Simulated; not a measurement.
# C₂H₄GaNO: a spread of methods and bases

How do the results and run time of C₂H₄GaNO respond when the settings are drawn wide?

The runs use an electronic-structure code, Gaussian basis; the settings change from run to run.

**1. The relaxed structure**

The geometry comes from an earlier relaxation with PBE0-D4 in a triple-zeta def2 set; it is a stationary point, not always the lowest conformer.

SMILES `O[C]1([GaH2])C=N1`, 9 atoms, charge 0, spin multiplicity 1.

Atoms are counted from 1 here; the program's logs count them from 0.

Bond lengths: O1–C2 1.391 Å, O1–H6 0.965 Å, C2–Ga3 1.970 Å, C2–C4 1.445 Å, C2–N5 1.543 Å, Ga3–H7 1.563 Å, Ga3–H8 1.568 Å, C4–N5 1.253 Å, C4–H9 1.086 Å. Angles: C2–O1–H6 109.4°, O1–C2–Ga3 114.0°, O1–C2–C4 118.7°, O1–C2–N5 115.5°, Ga3–C2–C4 124.9°, Ga3–C2–N5 117.4°, C4–C2–N5 49.5°, C2–Ga3–H7 121.1°, C2–Ga3–H8 115.7°, H7–Ga3–H8 123.2°, C2–C4–N5 69.4°, C2–C4–H9 152.1°, N5–C4–H9 138.0°, C2–N5–C4 61.2°.

**2. wPBEh/aug-cc-pVTZ**

This run has finite nuclei.

Input file in.yaml:

```yaml
crystal:
  periodic: [false, false, false]
  atoms:
    - {symbol: O, position_ang: [-0.368745, 0.819047, 1.397554]}
    - {symbol: C, position_ang: [-0.202787, 0.159957, 0.183351]}
    - {symbol: Ga, position_ang: [1.679144, -0.141847, -0.315751]}
    - {symbol: C, position_ang: [-1.331530, -0.537121, -0.388243]}
    - {symbol: N, position_ang: [-1.177244, 0.578777, -0.937374]}
    - {symbol: H, position_ang: [-1.303766, 1.014286, 1.531465]}
    - {symbol: H, position_ang: [2.846779, 0.388428, 0.577882]}
    - {symbol: H, position_ang: [1.910541, -0.932447, -1.649895]}
    - {symbol: H, position_ang: [-2.052393, -1.349080, -0.398988]}
basis:
  gaussian: {orbitals: aug-cc-pVTZ, nuclear_model: gaussian}
hamiltonian: {xc: {name: wPBEh}}
output: {forces: true}
```

Run with:

```
dft run in.yaml --threads 4 --pin off --events-out ev --progress --plain --max-ram 10444MiB
```

What it wrote, cut to the lines that bear on the results:

```text
Functional definition: wPBEh
  name "wPBEh"
  cite "Heyd, Scuseria & Ernzerhof, J. Chem. Phys. 118, 8207 (2003) doi:10.1063/1.1564060"
  cite "Krukau, Vydrov, Izmaylov & Scuseria, J. Chem. Phys. 125, 224106 (2006) doi:10.1063/1.2404663"
  cite "Heyd & Scuseria, J. Chem. Phys. 120, 7274 (2004) doi:10.1063/1.1668634"
  cite "Ernzerhof & Perdew, J. Chem. Phys. 109, 3313 (1998) doi:10.1063/1.476928"
  cite "Perdew, Burke & Ernzerhof, Phys. Rev. Lett. 77, 3865 (1996) doi:10.1103/PhysRevLett.77.3865"
  parent pbe
[...]
1553 factors; their error is unknown
141 factors; integrals over basis functions are off by at most 2.3e-6 eV
[...]
mean field -58041.17818359 eV, -2132.9739565233 hartree, gradient 2.4e-5 eV, S^2 0.000000; 0 other end points of the search recorded, 0 dependent functions left out
[...]
reference -58041.17824662 eV, -2132.9739588396 hartree; 31, 31 occupied and 304, 304 virtual orbitals, 1553 factors
Total energy: -58041.17824662 eV, -2132.9739588396 hartree
Atom 0 at    -0.368745     0.819047     1.397554 Å, force    -0.098646     0.044470     0.050387 eV/Å
Atom 1 at    -0.202787     0.159957     0.183351 Å, force     0.050567    -0.037484    -0.055681 eV/Å
Atom 2 at     1.679144    -0.141847    -0.315751 Å, force     0.057846    -0.012421    -0.018959 eV/Å
Atom 3 at    -1.331530    -0.537121    -0.388243 Å, force    -0.038501    -0.027439    -0.017501 eV/Å
Atom 4 at    -1.177244     0.578777    -0.937374 Å, force    -0.008108    -0.001677     0.001710 eV/Å
Atom 5 at    -1.303766     1.014286     1.531465 Å, force     0.063879    -0.001834     0.017925 eV/Å
Atom 6 at     2.846779     0.388428     0.577882 Å, force    -0.042535    -0.016845    -0.027352 eV/Å
Atom 7 at     1.910541    -0.932447    -1.649895 Å, force    -0.009404     0.026362     0.044191 eV/Å
Atom 8 at    -2.052393    -1.349080    -0.398988 Å, force     0.024903     0.026867     0.005282 eV/Å
Dipole moment:    -0.251429    -0.384791     0.110963 e Å
```

It took 11 s on 4 threads of Arm Neoverse V1, shared host; peak memory 1.4 GiB.

Largest force 0.119 eV/Å, dipole 2.27 D.

**3. B3LYP5/def2-SVP**

Set apart from the defaults: atoms shaken by 0.08 Å, high accuracy.

Input file in.yaml:

```yaml
crystal:
  periodic: [false, false, false]
  atoms:
    - {symbol: O, position_ang: [-0.229011, 0.840863, 1.453731]}
    - {symbol: C, position_ang: [-0.155897, 0.118242, 0.335766]}
    - {symbol: Ga, position_ang: [1.670624, -0.292889, -0.209177]}
    - {symbol: C, position_ang: [-1.270591, -0.648519, -0.390557]}
    - {symbol: N, position_ang: [-1.219751, 0.594064, -0.998129]}
    - {symbol: H, position_ang: [-1.322745, 1.019124, 1.581581]}
    - {symbol: H, position_ang: [2.705666, 0.394336, 0.516059]}
    - {symbol: H, position_ang: [1.888172, -0.970228, -1.698221]}
    - {symbol: H, position_ang: [-2.049727, -1.301262, -0.332712]}
basis:
  gaussian: {orbitals: def2-SVP}
hamiltonian: {xc: {name: B3LYP5}}
accuracy: high
output: {forces: true}
```

Launched as before.

What it wrote, cut to the lines that bear on the results:

```text
Functional definition: B3LYP5
  name "B3LYP5"
  cite "Stephens, Devlin, Chabalowski & Frisch, J. Phys. Chem. 98, 11623 (1994) doi:10.1021/j100096a001"
  cite "Becke, Phys. Rev. A 38, 3098 (1988) doi:10.1103/PhysRevA.38.3098"
  cite "Lee, Yang & Parr, Phys. Rev. B 37, 785 (1988) doi:10.1103/PhysRevB.37.785"
  cite "Vosko, Wilk & Nusair, Can. J. Phys. 58, 1200 (1980) doi:10.1139/p80-159"
[...]
2446 factors; integrals over basis functions are off by at most 8.6e-9 eV
[...]
mean field -58033.17587593 eV, -2132.6798771411 hartree, gradient 5.3e-8 eV, S^2 0.000000; 0 other end points of the search recorded, 0 dependent functions left out
[...]
reference -58033.17591743 eV, -2132.6798786659 hartree; 31, 31 occupied and 77, 77 virtual orbitals, 2446 factors
Total energy: -58033.17591743 eV, -2132.6798786659 hartree
Atom 0 at    -0.229011     0.840863     1.453731 Å, force    -5.367742     0.767171     1.116014 eV/Å
Atom 1 at    -0.155897     0.118242     0.335766 Å, force    -1.137770    -1.686965    -3.364074 eV/Å
Atom 2 at     1.670624    -0.292889    -0.209177 Å, force    -1.111653    -0.616114    -2.639970 eV/Å
Atom 3 at    -1.270591    -0.648519    -0.390557 Å, force     2.957162     9.076027    -0.805179 eV/Å
Atom 4 at    -1.219751     0.594064    -0.998129 Å, force     1.141621    -5.534240     3.233520 eV/Å
Atom 5 at    -1.322745     1.019124     1.581581 Å, force     4.081455    -0.385841    -0.009456 eV/Å
Atom 6 at     2.705666     0.394336     0.516059 Å, force     1.975470     0.860732     1.357977 eV/Å
Atom 7 at     1.888172    -0.970228    -1.698221 Å, force    -0.138213     0.110060     0.993980 eV/Å
Atom 8 at    -2.049727    -1.301262    -0.332712 Å, force    -2.400331    -2.590828     0.117188 eV/Å
Dipole moment:    -0.254755    -0.394404     0.385907 e Å
```

Wall time 4.7 s (4 threads of Arm Neoverse V1, shared host); peak memory 0.48 GiB.

Largest force 9.580 eV/Å, dipole 2.92 D.

**4. r2SCAN0/def2-TZVPP**

This run has atoms shaken by 0.08 Å, D3(BJ) with three-body dispersion.

Input file in.yaml:

```yaml
crystal:
  periodic: [false, false, false]
  atoms:
    - {symbol: O, position_ang: [-0.227482, 0.821204, 1.398786]}
    - {symbol: C, position_ang: [-0.259517, 0.149414, 0.197010]}
    - {symbol: Ga, position_ang: [1.757789, -0.119226, -0.238767]}
    - {symbol: C, position_ang: [-1.308521, -0.493642, -0.425870]}
    - {symbol: N, position_ang: [-1.131074, 0.749613, -0.913163]}
    - {symbol: H, position_ang: [-1.236218, 0.926764, 1.555119]}
    - {symbol: H, position_ang: [3.003086, 0.463369, 0.611865]}
    - {symbol: H, position_ang: [1.895103, -0.856764, -1.551331]}
    - {symbol: H, position_ang: [-2.109534, -1.348220, -0.427834]}
basis:
  gaussian: {orbitals: def2-TZVPP}
hamiltonian: {xc: {name: r2SCAN0}, dispersion: d3bjatm}
output: {forces: true}
```

Same command.

What it wrote, cut to the lines that bear on the results:

```text
Functional definition: r2SCAN0
  name "r2SCAN0"
  cite "Bursch, Neugebauer, Ehlert & Grimme, J. Chem. Phys. 156, 134105 (2022) doi:10.1063/5.0086040"
  cite "Furness, Kaplan, Ning, Perdew & Sun, J. Phys. Chem. Lett. 11, 8208 (2020) doi:10.1021/acs.jpclett.0c02405"
  cite "Furness, Kaplan, Ning, Perdew & Sun, J. Phys. Chem. Lett. 11, 9248 (2020) doi:10.1021/acs.jpclett.0c03077"
  parent r2scan
[...]
1315 factors; their error is unknown
[...]
mean field -58047.42299759 eV, -2133.2034492049 hartree, gradient 7.0e-5 eV, S^2 0.000000; 0 other end points of the search recorded, 0 dependent functions left out
[...]
reference -58047.42300795 eV, -2133.2034495858 hartree; 31, 31 occupied and 197, 197 virtual orbitals, 1315 factors
Total energy: -58047.47855546 eV, -2133.2054909190 hartree
Atom 0 at    -0.227482     0.821204     1.398786 Å, force    -4.504338    -0.284214     0.471299 eV/Å
Atom 1 at    -0.259517     0.149414     0.197010 Å, force     5.044797     1.048987    -0.409161 eV/Å
Atom 2 at     1.757789    -0.119226    -0.238767 Å, force    -0.602891     0.614614     0.775542 eV/Å
Atom 3 at    -1.308521    -0.493642    -0.425870 Å, force    -3.045183     2.124169    -1.642417 eV/Å
Atom 4 at    -1.131074     0.749613    -0.913163 Å, force    -0.719345    -4.995431     1.655921 eV/Å
Atom 5 at    -1.236218     0.926764     1.555119 Å, force     2.558699     0.338134     0.496461 eV/Å
Atom 6 at     3.003086     0.463369     0.611865 Å, force    -0.752709    -0.301978    -0.365205 eV/Å
Atom 7 at     1.895103    -0.856764    -1.551331 Å, force     0.315555    -0.450514    -0.726678 eV/Å
Atom 8 at    -2.109534    -1.348220    -0.427834 Å, force     1.705415     1.906233    -0.255761 eV/Å
Dipole moment:    -0.266870    -0.454861     0.173154 e Å
```

It took 6.5 s on 4 threads of Arm Neoverse V1, shared host; peak memory 0.65 GiB.

Largest force 5.312 eV/Å, dipole 2.67 D.

**5. wB97/def2-SVPD**

Options: charge +1, multiplicity 2, atoms shaken by 0.03 Å.

Input file in.yaml:

```yaml
crystal:
  periodic: [false, false, false]
  atoms:
    - {symbol: O, position_ang: [-0.351696, 0.812218, 1.455454]}
    - {symbol: C, position_ang: [-0.180587, 0.164148, 0.105812]}
    - {symbol: Ga, position_ang: [1.679207, -0.182876, -0.316320]}
    - {symbol: C, position_ang: [-1.328799, -0.507099, -0.354323]}
    - {symbol: N, position_ang: [-1.149399, 0.552652, -0.926313]}
    - {symbol: H, position_ang: [-1.292156, 1.011436, 1.521353]}
    - {symbol: H, position_ang: [2.862210, 0.412139, 0.609794]}
    - {symbol: H, position_ang: [1.943557, -0.939434, -1.680155]}
    - {symbol: H, position_ang: [-2.088596, -1.343050, -0.367005]}
basis:
  gaussian: {orbitals: def2-SVPD}
total_charge: 1
magnetization: {spin_polarized: true, initial_magnetization: 1}
hamiltonian: {xc: {name: wB97}}
```

The command is unchanged.

What it wrote, cut to the lines that bear on the results:

```text
Functional definition: wB97
  name "wB97"
  cite "Chai & Head-Gordon, J. Chem. Phys. 128, 084106 (2008) doi:10.1063/1.2834918"
  cite "Becke, J. Chem. Phys. 107, 8554 (1997) doi:10.1063/1.475007"
[...]
  # The coefficients of nought are those of the uniform gas.
[...]
      + integral(e_c_pw_opposite_spin*poly(b97_u_opposite, 1, cos1, cos2, cos3, cos4))
1369 factors; their error is unknown
580 factors; integrals over basis functions are off by at most 2.1e-5 eV
[...]
mean field -58033.54918251 eV, -2132.6935959048 hartree, gradient 3.1e-5 eV, S^2 0.759416; 2 other end points of the search recorded, 0 dependent functions left out
reference -58033.54916909 eV, -2132.6935954115 hartree; 31, 30 occupied and 122, 123 virtual orbitals, 1369 factors
Total energy: -58033.54916909 eV, -2132.6935954115 hartree
```

Run time: 24 s. Hardware: 4 threads of Arm Neoverse V1, shared host; peak memory 0.76 GiB.

⟨S²⟩ 0.759.

**6. HSE06/pcseg-2**

Set apart from the defaults: D4 dispersion.

Input file in.yaml:

```yaml
crystal:
  periodic: [false, false, false]
  atoms:
    - {symbol: O, position_ang: [-0.368745, 0.819047, 1.397554]}
    - {symbol: C, position_ang: [-0.202787, 0.159957, 0.183351]}
    - {symbol: Ga, position_ang: [1.679144, -0.141847, -0.315751]}
    - {symbol: C, position_ang: [-1.331530, -0.537121, -0.388243]}
    - {symbol: N, position_ang: [-1.177244, 0.578777, -0.937374]}
    - {symbol: H, position_ang: [-1.303766, 1.014286, 1.531465]}
    - {symbol: H, position_ang: [2.846779, 0.388428, 0.577882]}
    - {symbol: H, position_ang: [1.910541, -0.932447, -1.649895]}
    - {symbol: H, position_ang: [-2.052393, -1.349080, -0.398988]}
basis:
  gaussian: {orbitals: pcseg-2}
hamiltonian: {xc: {name: HSE06}, dispersion: d4}
output: {forces: true}
```

Launched as before.

What it wrote, cut to the lines that bear on the results:

```text
Functional definition: HSE06
  name "HSE06"
  cite "Heyd, Scuseria & Ernzerhof, J. Chem. Phys. 118, 8207 (2003) doi:10.1063/1.1564060"
  cite "Krukau, Vydrov, Izmaylov & Scuseria, J. Chem. Phys. 125, 224106 (2006) doi:10.1063/1.2404663"
  cite "Heyd & Scuseria, J. Chem. Phys. 120, 7274 (2004) doi:10.1063/1.1668634"
  cite "Ernzerhof & Perdew, J. Chem. Phys. 109, 3313 (1998) doi:10.1063/1.476928"
  cite "Perdew, Burke & Ernzerhof, Phys. Rev. Lett. 77, 3865 (1996) doi:10.1103/PhysRevLett.77.3865"
  parent pbe
[...]
  # The whole range is PBE's own exchange, as in plane waves. The composition of these papers is wPBEh.
[...]
1238 factors; their error is unknown
94 factors; integrals over basis functions are off by at most 4.6e-7 eV
[...]
Total energy: -58040.85580389 eV, -2132.9621092880 hartree
Atom 0 at    -0.368745     0.819047     1.397554 Å, force    -0.125939     0.029644     0.015336 eV/Å
Atom 1 at    -0.202787     0.159957     0.183351 Å, force     0.034898    -0.000960     0.003409 eV/Å
Atom 2 at     1.679144    -0.141847    -0.315751 Å, force     0.048173    -0.008222    -0.017456 eV/Å
Atom 3 at    -1.331530    -0.537121    -0.388243 Å, force    -0.044206    -0.050722    -0.012290 eV/Å
Atom 4 at    -1.177244     0.578777    -0.937374 Å, force     0.003035     0.012243    -0.003440 eV/Å
Atom 5 at    -1.303766     1.014286     1.531465 Å, force     0.112639    -0.016433    -0.002784 eV/Å
Atom 6 at     2.846779     0.388428     0.577882 Å, force    -0.041903    -0.017690    -0.028262 eV/Å
Atom 7 at     1.910541    -0.932447    -1.649895 Å, force    -0.011203     0.026199     0.043382 eV/Å
Atom 8 at    -2.052393    -1.349080    -0.398988 Å, force     0.024505     0.025942     0.002105 eV/Å
Dipole moment:    -0.258215    -0.385200     0.113816 e Å
```

Run time: 4.2 s. Hardware: 4 threads of Arm Neoverse V1, shared host; peak memory 0.61 GiB.

Largest force 0.130 eV/Å, dipole 2.29 D.

(Part 1 of 2 ends here.)
